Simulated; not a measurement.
**Cu3Pt: the cell at several levels of theory**

Cell and atoms of the published phase of Cu3Pt (Pm-3m) are relaxed in turn with PBE and r2SCAN.

The runs shown are made with an electronic-structure code. PAW datasets, plane waves, zero pressure. Spin-unpolarised throughout; all numbers are computed.

3 further runs of the same task are left out: 3 set aside as unsound or not needed.

## (1) The system as given

The symmetry is Pm-3m (No. 221, cubic); a = 3.710 Å in the conventional setting, 12.77 Å³ an atom. Near Cu stand 8 Cu at 2.62 Å and 4 Pt at 2.62 Å; near Pt stand 12 Cu at 2.62 Å.

The structure in full:

```cif
data_structure
_symmetry_space_group_name_H-M 'Pm-3m'
_symmetry_Int_Tables_number 221
_cell_length_a 3.7100
_cell_length_b 3.7100
_cell_length_c 3.7100
_cell_angle_alpha 90.000
_cell_angle_beta 90.000
_cell_angle_gamma 90.000
_cell_volume 51.06
loop_
_atom_site_label
_atom_site_type_symbol
_atom_site_symmetry_multiplicity
_atom_site_Wyckoff_symbol
_atom_site_fract_x
_atom_site_fract_y
_atom_site_fract_z
_atom_site_occupancy
Cu1 Cu 3 c 0.00000 0.50000 0.50000 1
Pt1 Pt 1 a 0.00000 0.00000 0.00000 1
```

## (2) Relaxation with PBE

input.yaml reads:

```yaml
crystal:
  lattice:
    - [3.71, 0.0, 0.0]
    - [0.0, 3.71, 0.0]
    - [0.0, 0.0, 3.71]
  atoms:
    - { symbol: Cu, position: [0.0, 0.5, 0.5] }
    - { symbol: Cu, position: [0.5, 0.0, 0.5] }
    - { symbol: Cu, position: [0.5, 0.5, 0.0] }
    - { symbol: Pt, position: [0.0, 0.0, 0.0] }
kpoints:
  mp_grid: { grid: [6, 6, 6] }
hamiltonian:
  xc: pbe
scf:
  occupations: { method: fermi_dirac, width: 0.02 }
relax:
  f_tol: 0.005
  cell: {}
output:
  write_density: true
  write_potential: true
  elf: true
  volumetric_format: npy
```

On the command line:

```sh
$ dft run input.yaml --threads 2 --pin off --max-ram 4608MiB --backend cpu --events-out ev --progress --plain --runs-dir out
```

What it wrote:

```text
Warning: RAYON_NUM_THREADS=2 ignored (pool sized by the plan → 2); use --threads N
Engine: dft, aarch64-unknown-linux-gnu
Pseudopotentials: kind: paw
Pseudopotential: Cu, paw, valence charge 19, recommended cutoff 420 eV (normal), Cu.paw
Pseudopotential: Pt, paw, valence charge 18, recommended cutoff 420 eV (normal), Pt.paw
Functional definition: PBE
  parameter kappa = 0.804
  parameter beta = 0.06672455060314922
  exchange = pbe_x(kappa = kappa, mu = beta*pi^2/3)
  correlation = pbe_c(beta = beta)
Crystal: 4 atoms, lattice volume = 51.065 Å³
Basis set: ecut = 420 eV, 1021 PW (Γ), exchange–correlation on 50×50×50 points (8 copies of the dense FFT grid, shifted against one another)
Bands: 45, of which v1, the nominal top of the filled ones, is band 38 counted from 1 (37 counted from 0)
Symmetry: 48 space group operations
Space group: Pm-3m (ITA 221), of the structure as read, at distance tolerance 3.7e-5 Å
k-points: 20 of 216
Non-local potential: Cu, projectors of the file, l = 0: 3, l = 1: 2, l = 2: 3, l = 3: 1
Non-local potential: Pt, projectors of the file, l = 0: 3, l = 1: 2, l = 2: 2, l = 3: 1
PAW form: soft (Blöchl's): semilocal exchange-correlation on the pseudo side does not see the compensation charge
PAW one-centre angular grid: Cu, 590 points (default); XC on 64 Gauss nodes
PAW one-centre angular grid: Pt, 590 points (default); XC on 64 Gauss nodes
Initial density: superposition of atomic densities (neutral atoms: chi_scale 0, normalization atom), corrected by the library's trained network
Initial wavefunctions: pseudopotential atomic-orbital guess
Functional: x = pbe(κ = 0.804, μ = 0.2195149727645171), c = pbe(β = 0.06672455060314922)
SCF iter   1: F=—  HF=-32399.087445 eV  |F-HF|=—  |Δ(HF+E_count)|=         —  Δρ=2.90e-3  dr2=2.95e-3  ethr=1.77e-3  ⟨swp⟩=5.8  Hψ=3054  notcnv=0  defer=1
preconditioner: auto → Kerker (q_TF=auto, 2.909 Å⁻¹)  [metal: Δε(μ)=0.044 eV  Ē_g=9.720 eV  σ=0.020 eV  W_gap=0.49  n_scr=18 (ndim 8)  ℏωp=34.1 eV  f_vac=0.000  D(μ)=2.23/eV (n_scr^D=18)]
SCF iter   2: F=—  HF=-32399.088408 eV  |F-HF|=—  |Δ(HF+E_count)|=   9.62e-4  Δρ=1.14e-3  dr2=4.47e-4  ethr=3.93e-6  ⟨swp⟩=2.1  Hψ=1680  notcnv=0  defer=25
SCF iter   3: F=—  HF=-32399.088476 eV  |F-HF|=—  |Δ(HF+E_count)|=   6.87e-5  Δρ=6.43e-4  dr2=1.84e-4  ethr=5.96e-7  ⟨swp⟩=2.5  Hψ=1609  notcnv=0  defer=25
SCF iter   4: F=—  HF=-32399.088476 eV  |F-HF|=—  |Δ(HF+E_count)|=   1.47e-7  Δρ=1.78e-4  dr2=1.66e-5  ethr=2.46e-7  ⟨swp⟩=1.8  Hψ=1029  notcnv=0  defer=25
SCF iter   5: F=—  HF=-32399.088459 eV  |F-HF|=—  |Δ(HF+E_count)|=   1.68e-5  Δρ=5.82e-5  dr2=2.15e-6  ethr=2.22e-8  ⟨swp⟩=2.0  Hψ=1273  notcnv=0  defer=25
SCF iter   6: F=—  HF=-32399.088459 eV  |F-HF|=—  |Δ(HF+E_count)|=   3.81e-7  Δρ=1.47e-5  dr2=1.27e-7  ethr=2.86e-9  ⟨swp⟩=2.5  Hψ=1201  notcnv=0  defer=25
SCF iter   7: F=-32399.088459 eV  HF=-32399.088459 eV  |F-HF|=1.71e-8  |Δ(HF+E_count)|=   1.06e-9  Δρ=4.86e-6  dr2=1.78e-8  ethr=1.33e-10  ⟨swp⟩=7.2  Hψ=5227  notcnv=0
SCF 1 converged in 7 iterations: F = -32399.088459 eV  dr2 = 1.78e-8
relax step   1: F+E_penalty+E_count = -32399.08845897 eV  Δ(F+E_penalty+E_count) = +0.000e0 eV  max|allowed force component| = 4.323e-28 eV/Å  Δτ_max = 0.0000 Å  P = +2.181 GPa  Ω = 51.065 Å³  (7 SCF iters, dr2 threshold 1.00e-7 eV, accepted)
Crystal: 4 atoms, lattice volume = 51.619 Å³
Initial density: handed on by an earlier stage of this run
Initial wavefunctions: those handed on with the density
iter 1 solved again at ethr=3.65e-6 eV; its pass at ethr=3.10e-3 eV (dr2=2.73e-3 eV) is discarded
SCF iter   1: F=—  HF=-32399.092965 eV  |F-HF|=—  |Δ(HF+E_count)|=         —  Δρ=2.77e-3  dr2=2.73e-3  ethr=3.65e-6  ⟨swp⟩=2.1  Hψ=4196  notcnv=0
preconditioner: auto → Kerker (q_TF=auto, 2.904 Å⁻¹)  [metal: Δε(μ)=0.042 eV  Ē_g=9.650 eV  σ=0.020 eV  W_gap=0.47  n_scr=18 (ndim 8)  ℏωp=33.9 eV  f_vac=0.000  D(μ)=2.45/eV (n_scr^D=26)]
SCF iter   2: F=—  HF=-32399.092452 eV  |F-HF|=—  |Δ(HF+E_count)|=   5.14e-4  Δρ=8.03e-4  dr2=3.91e-4  ethr=3.64e-6  ⟨swp⟩=2.0  Hψ=1255  notcnv=0
SCF iter   3: F=—  HF=-32399.092327 eV  |F-HF|=—  |Δ(HF+E_count)|=   1.24e-4  Δρ=4.63e-4  dr2=1.02e-4  ethr=5.22e-7  ⟨swp⟩=1.9  Hψ=1210  notcnv=0
SCF iter   4: F=—  HF=-32399.092312 eV  |F-HF|=—  |Δ(HF+E_count)|=   1.50e-5  Δρ=1.33e-4  dr2=6.78e-6  ethr=1.37e-7  ⟨swp⟩=2.0  Hψ=1135  notcnv=0
SCF iter   5: F=—  HF=-32399.092314 eV  |F-HF|=—  |Δ(HF+E_count)|=   1.94e-6  Δρ=3.56e-5  dr2=1.15e-6  ethr=9.04e-9  ⟨swp⟩=2.1  Hψ=1346  notcnv=0
SCF iter   6: F=-32399.092314 eV  HF=-32399.092314 eV  |F-HF|=1.10e-7  |Δ(HF+E_count)|=   5.22e-8  Δρ=9.98e-6  dr2=1.11e-7  ethr=5.33e-10  ⟨swp⟩=7.5  Hψ=5262  notcnv=0
SCF 2 converged in 6 iterations: F = -32399.092314 eV  dr2 = 1.11e-7
relax step   2: F+E_penalty+E_count = -32399.09231384 eV  Δ(F+E_penalty+E_count) = -3.855e-3 eV  max|allowed force component| = 2.281e-29 eV/Å  Δτ_max = 0.0000 Å  P = +0.290 GPa  Ω = 51.619 Å³  energy of the carried Pulay correction = -3.795e-4 eV  (6 SCF iters, dr2 threshold 4.00e-7 eV, accepted)
Crystal: 4 atoms, lattice volume = 51.705 Å³
iter 1 solved again at ethr=8.83e-8 eV; its pass at ethr=3.10e-3 eV (dr2=6.63e-5 eV) is discarded
SCF iter   1: F=—  HF=-32399.092349 eV  |F-HF|=—  |Δ(HF+E_count)|=         —  Δρ=4.25e-4  dr2=6.54e-5  ethr=8.83e-8  ⟨swp⟩=2.0  Hψ=3742  notcnv=0
preconditioner: auto → Kerker (q_TF=auto, 2.903 Å⁻¹)  [metal: Δε(μ)=0.036 eV  Ē_g=9.625 eV  σ=0.020 eV  W_gap=0.42  n_scr=18 (ndim 8)  ℏωp=33.9 eV  f_vac=0.000  D(μ)=2.57/eV (n_scr^D=26)]
SCF iter   2: F=—  HF=-32399.092338 eV  |F-HF|=—  |Δ(HF+E_count)|=   1.11e-5  Δρ=1.30e-4  dr2=1.04e-5  ethr=8.72e-8  ⟨swp⟩=2.6  Hψ=1251  notcnv=0
SCF iter   3: F=—  HF=-32399.092335 eV  |F-HF|=—  |Δ(HF+E_count)|=   2.75e-6  Δρ=7.30e-5  dr2=2.56e-6  ethr=1.39e-8  ⟨swp⟩=1.4  Hψ=1040  notcnv=0
iter 4 did not close the SCF: its close was put off for the readings that it lacked (scf_convergence_deferred on its scf_iter line)
SCF iter   4: F=-32399.092335 eV  HF=-32399.092335 eV  |F-HF|=3.46e-8  |Δ(HF+E_count)|=   3.97e-7  Δρ=2.12e-5  dr2=2.02e-7  ethr=3.42e-9  ⟨swp⟩=2.0  Hψ=1108  notcnv=0
iter 5 did not close the SCF: its close was put off for the readings that it lacked (scf_convergence_deferred on its scf_iter line)
SCF iter   5: F=-32399.092335 eV  HF=-32399.092335 eV  |F-HF|=3.50e-8  |Δ(HF+E_count)|=   4.19e-8  Δρ=6.56e-6  dr2=3.91e-8  ethr=2.70e-10  ⟨swp⟩=2.1  Hψ=1299  notcnv=0
SCF iter   6: F=-32399.092335 eV  HF=-32399.092335 eV  |F-HF|=3.27e-9  |Δ(HF+E_count)|=  6.33e-10  Δρ=1.72e-6  dr2=3.54e-9  ethr=5.22e-11  ⟨swp⟩=5.0  Hψ=4779  notcnv=0
SCF 3 converged in 6 iterations: F = -32399.092335 eV  dr2 = 3.54e-9
relax step   3: F+E_penalty+E_count = -32399.09233503 eV  Δ(F+E_penalty+E_count) = -2.119e-5 eV  max|allowed force component| = 1.584e-29 eV/Å  Δτ_max = 0.0000 Å  P = +0.008 GPa  Ω = 51.705 Å³  energy of the carried Pulay correction = -4.380e-4 eV  (6 SCF iters, dr2 threshold 2.10e-7 eV, accepted)
Initial wavefunctions: pseudopotential atomic-orbital guess (no wavefunctions were taken with the density)
iter 1 solved again at ethr=1.19e-8 eV; its pass at ethr=3.10e-3 eV (dr2=8.96e-6 eV) is discarded
SCF iter   1: F=—  HF=-32399.092242 eV  |F-HF|=—  |Δ(HF+E_count)|=         —  Δρ=6.32e-4  dr2=4.35e-6  ethr=1.19e-8  ⟨swp⟩=4.0  Hψ=5770  notcnv=0
preconditioner: auto → Kerker (q_TF=auto, 2.903 Å⁻¹)  [metal: Δε(μ)=0.035 eV  Ē_g=9.623 eV  σ=0.020 eV  W_gap=0.41  n_scr=18 (ndim 8)  ℏωp=33.9 eV  f_vac=0.000  D(μ)=2.60/eV (n_scr^D=26)]
SCF iter   2: F=—  HF=-32399.092655 eV  |F-HF|=—  |Δ(HF+E_count)|=   4.13e-4  Δρ=3.23e-4  dr2=1.26e-6  ethr=5.80e-9  ⟨swp⟩=1.1  Hψ=901  notcnv=0
SCF iter   3: F=—  HF=-32399.092802 eV  |F-HF|=—  |Δ(HF+E_count)|=   1.47e-4  Δρ=1.73e-5  dr2=3.74e-8  ethr=1.68e-9  ⟨swp⟩=1.1  Hψ=903  notcnv=0
SCF iter   4: F=—  HF=-32399.092802 eV  |F-HF|=—  |Δ(HF+E_count)|=   1.74e-7  Δρ=3.24e-6  dr2=3.36e-9  ethr=4.99e-11  ⟨swp⟩=2.0  Hψ=1582  notcnv=0
SCF iter   5: F=—  HF=-32399.092802 eV  |F-HF|=—  |Δ(HF+E_count)|=   3.99e-9  Δρ=1.01e-6  dr2=1.87e-10  ethr=4.48e-12  ⟨swp⟩=2.0  Hψ=1297  notcnv=0
SCF iter   6: F=—  HF=-32399.092802 eV  |F-HF|=—  |Δ(HF+E_count)|=  3.17e-10  Δρ=2.71e-7  dr2=5.67e-11  ethr=1.00e-12  ⟨swp⟩=5.2  Hψ=4018  notcnv=0
SCF iter   7: F=-32399.092802 eV  HF=-32399.092802 eV  |F-HF|=3.64e-12  |Δ(HF+E_count)|=  2.18e-11  Δρ=1.61e-7  dr2=1.72e-11  ethr=1.00e-12  ⟨swp⟩=5.0  Hψ=3654  notcnv=0
SCF 4 converged in 7 iterations: F = -32399.092802 eV  dr2 = 1.72e-11
relax step   4: F+E_penalty+E_count = -32399.09280207 eV  Δ(F+E_penalty+E_count) = -4.670e-4 eV  max|allowed force component| = 8.316e-30 eV/Å  Δτ_max = 0.0000 Å  P = -0.008 GPa  Ω = 51.705 Å³  stress off target by 7.51e-3 GPa  SCF on the basis re-selected at this cell (its energy is not comparable with the rows above)  (7 SCF iters)
basis re-selected at this cell: Δ(F+E_penalty+E_count) = -4.670e-4 eV, ΔP = -0.015 GPa vs the last step (what re-selecting the basis moved, of the pressure what is left beyond the Pulay correction that the steps carried, after the strain that the cell walked since its last selection, with what the two solves' SCF thresholds leave and, on support functions, any second-order correction that the steps lacked; it is no measure of the basis error at this ecutwfc). This SCF's stress stands 7.51e-3 GPa from its target on what of the cell is left free (relax.cell.stress_tol is 5.00e-2 GPa) and its largest allowed force component is 8.32e-30 eV/Å (relax.f_tol is 5.00e-3 eV/Å): within both
SCF converged after 7 iterations
Free energy (F): -32399.092802 eV
Harris-Foulkes:  -32399.092802 eV  (|F-HF|=3.64e-12)
Internal energy: -32399.089523 eV  (E = F + TS)
E sigma→0 (E₀):  -32399.091163 eV
Entropy (-TS):   -0.003279 eV (-0.820 meV/atom)
Fermi energy:    17.765746 eV
--- Per-component energies (eV) ---
  E_band       = -1209.937825
  E_kinetic    = 1537.298918
  E_local      = -13918.133883  (includes V_loc(G=0)·N_el)
  E_nonlocal   = 1372.929282
  E_hartree    = 6048.267203
  E_xc         = -530.120346
  E_vxc        = -649.088579  (∫ρ·V_xc dr)
  E_paw        = -14445.597019  (= ΣΔE_a)
  E_vpaw       = -1649.478340  (= ΣTr[D̂ρ^β])
  E_aug_tail   = 0.000750  (compensation charges beyond the density's cutoff)
  E_ewald      = -12463.734428
  E_smearing   = -0.003279  (= −TS)
  E_closure    = -0.000000  (closes the sum)
  Σ components = -32399.092802   (vs F -32399.092802, Δ=0.00e0)
--- Forces (eV/Å), atoms counted from 1 ---
  atom   1  Cu    -0.00000000    -0.00000000     0.00000000
  atom   2  Cu    -0.00000000     0.00000000     0.00000000
  atom   3  Cu     0.00000000    -0.00000000    -0.00000000
  atom   4  Pt     0.00000000    -0.00000000     0.00000000
  max |Σ_I F_I| component: 2.56e-29 eV/Å
--- Stress (GPa, compression-positive) ---
       -0.007509      -0.000000      -0.000000
       -0.000000      -0.007509      -0.000000
       -0.000000      -0.000000      -0.007509
  P = ⅓ Tr σ = -0.0075 GPa (-0.075 kbar)
--- Band table (eV; the first three rows and the last of 20) ---
  k-point 0: bands = ["-94.2793", "-94.2705", "-94.2705", "-80.0065", "-51.6793", "-51.6793", "-51.6793", "-51.6411", "-51.6411", "-51.6411", "-51.6273", "-51.6273", "-51.6273", "-34.2390", "-34.2390", "-34.2390", "8.7335", "12.5309", "12.5309", "13.3775", "13.3775", "13.3775", "13.5858", "15.2286", "15.2286", "15.2286", "16.1003", "16.1003", "16.5474", "16.6766", "16.6766", "16.6766", "17.1941", "17.1941", "17.7437", "17.7437", "17.7437", "19.7269", "19.7269", "19.7269", "24.9011", "26.5649", "26.5649", "29.4154", "29.4154"]
  k-point 1: bands = ["-94.2787", "-94.2709", "-94.2704", "-80.0065", "-51.6775", "-51.6775", "-51.6760", "-51.6416", "-51.6416", "-51.6412", "-51.6307", "-51.6286", "-51.6286", "-34.2409", "-34.2390", "-34.2390", "9.0752", "12.6654", "12.6884", "13.4736", "13.4946", "13.4946", "13.6760", "15.1203", "15.3138", "15.3138", "16.0095", "16.1295", "16.3234", "16.3234", "16.4602", "16.6768", "16.9685", "17.0851", "17.1528", "17.1528", "17.7320", "18.3443", "20.7724", "20.7724", "25.4368", "26.2575", "28.0773", "29.1089", "29.1089"]
  k-point 2: bands = ["-94.2774", "-94.2723", "-94.2704", "-80.0065", "-51.6733", "-51.6733", "-51.6672", "-51.6433", "-51.6433", "-51.6414", "-51.6397", "-51.6311", "-51.6311", "-34.2449", "-34.2390", "-34.2390", "10.0377", "12.6308", "13.0586", "13.7200", "13.8370", "13.8370", "13.9913", "14.8482", "15.4637", "15.4637", "15.5666", "15.5666", "15.7791", "16.1111", "16.1417", "16.2527", "16.5232", "16.5232", "16.6772", "16.8534", "16.8836", "17.7100", "22.6607", "22.6607", "25.6854", "25.8203", "27.2469", "27.2469", "28.0303"]
  k-point 19: bands = ["-94.2734", "-94.2734", "-94.2734", "-80.0063", "-51.7012", "-51.6666", "-51.6666", "-51.6666", "-51.6375", "-51.6375", "-51.6235", "-51.6235", "-51.6235", "-34.2445", "-34.2445", "-34.2445", "12.4112", "12.4112", "12.4112", "13.1252", "14.9371", "14.9371", "15.1853", "15.1853", "15.1853", "15.2735", "15.2735", "15.2735", "16.5549", "16.5549", "16.5549", "17.0566", "17.0933", "17.0933", "17.0933", "17.3486", "17.3486", "17.4957", "17.4957", "17.4957", "21.5556", "23.1905", "23.1905", "23.1905", "36.6558"]
--- Relaxed structure (3 steps of the walk, 3 accepted, 1 SCFs on fresh bases) ---
  F+E_penalty+E_count = -32399.09280207 eV   max|allowed force component| = 8.316e-30 eV/Å   (the final SCF, on the basis selected at the relaxed cell)
  cell:  # Å, volume = 51.7046 Å³
    - [3.725429274631428, 2.407412430484045e-34, 3.209883240645393e-35]
    - [2.407412430484045e-34, 3.725429274631428, 0.0]
    - [1.2839532962581572e-34, 0.0, 3.725429274631428]
  atoms:
    - { symbol: Cu, position: [6.705281702157655e-35, 0.5, 0.5] }
    - { symbol: Cu, position: [0.5, 2.5955929169648645e-35, 0.5] }
    - { symbol: Cu, position: [0.5, 0.5, -3.0281917364574747e-35] }
    - { symbol: Pt, position: [9.300874619124731e-35, 9.517174028868281e-35, 2.162994097471564e-35] }
```

It took 6.6 s on 2 threads of an Arm CPU, shared host; peak memory 0.37 GiB.

The path of the relaxation:

| step | energy change (meV/atom) | largest force (eV/Å) | pressure (GPa) | volume (Å³/atom) |
| --- | --- | --- | --- | --- |
| 1 | 0.0 | 0.0000 | 2.18 | 12.766 |
| 2 | -1.0 | 0.0000 | 0.29 | 12.905 |
| 3 | -1.0 | 0.0000 | 0.01 | 12.926 |
| 4 | -1.1 | 0.0000 | -0.01 | 12.926 |

Step 4 solves the same cell on a plane-wave basis chosen anew, so the energy can jump there without a move.

The table lists every geometry solved, with passes on a fresh basis, whose energies don't compare exactly with the rows above.

|  | before | after | change |
| --- | --- | --- | --- |
| a (Å) | 3.710 | 3.725 | +0.42 % |
| volume (Å³/atom) | 12.766 | 12.926 | +1.25 % |
| shortest distance (Å) | 2.623 | 2.634 | +0.42 % |
| space group | Pm-3m | Pm-3m | same |

Density in a lattice plane of the grid's cell (edges 3.73 and 3.73 Å, at 0.000 of the third edge), which holds Cu and Pt.

Ten even steps from ' ' (0.09 e/Å³) to '@' (57.97 e/Å³):
```
........                                  ......
......                                      ....
..                                              
                                                
                                                
                                                
                        ..                      
                    ..::--::..                  
                  ..--**##**--..                
                  ..==%%@@%%==..                
                  ..--**##**--..                
                    ..::--::..                  
                        ..                      
                                                
                                                
                                                
..                                              
......                                      ....
........                                  ......
::......                                  ......
```
Columns run along the first of these edges and rows up along the second, over one cell in 24 and 20 even steps from the bottom left corner. Atoms in the plane (fractional): Cu at (0.50, 0.50), Pt at (0.00, 0.00).

ELF in the same plane.

Ten even steps from '0' (0.15) to '9' (0.90):
```
777654211100000111245677
766653211110001111235666
665532211100000111223556
544322111000000011122344
322221110000000001112222
111111100000000000111111
111110000011211000001111
111100000134543100000111
000000001257875210000000
000000001369996310000000
000000001257875210000000
111100000134543100000111
111110000011211000001111
111111100000000000111111
322221110000000001112222
544322111000000011122344
665532211100000111223556
766653211110001111235666
777654211100000111245677
667664321100000112346676
```
Columns run along the first of these edges and rows up along the second, over one cell in 24 and 20 even steps from the bottom left corner. Atoms in the plane (fractional): Cu at (0.50, 0.50), Pt at (0.00, 0.00).

Both are smooth fields of the valence electrons: close to the nuclei they are not physical.

(Part 1 of 2 ends here.)
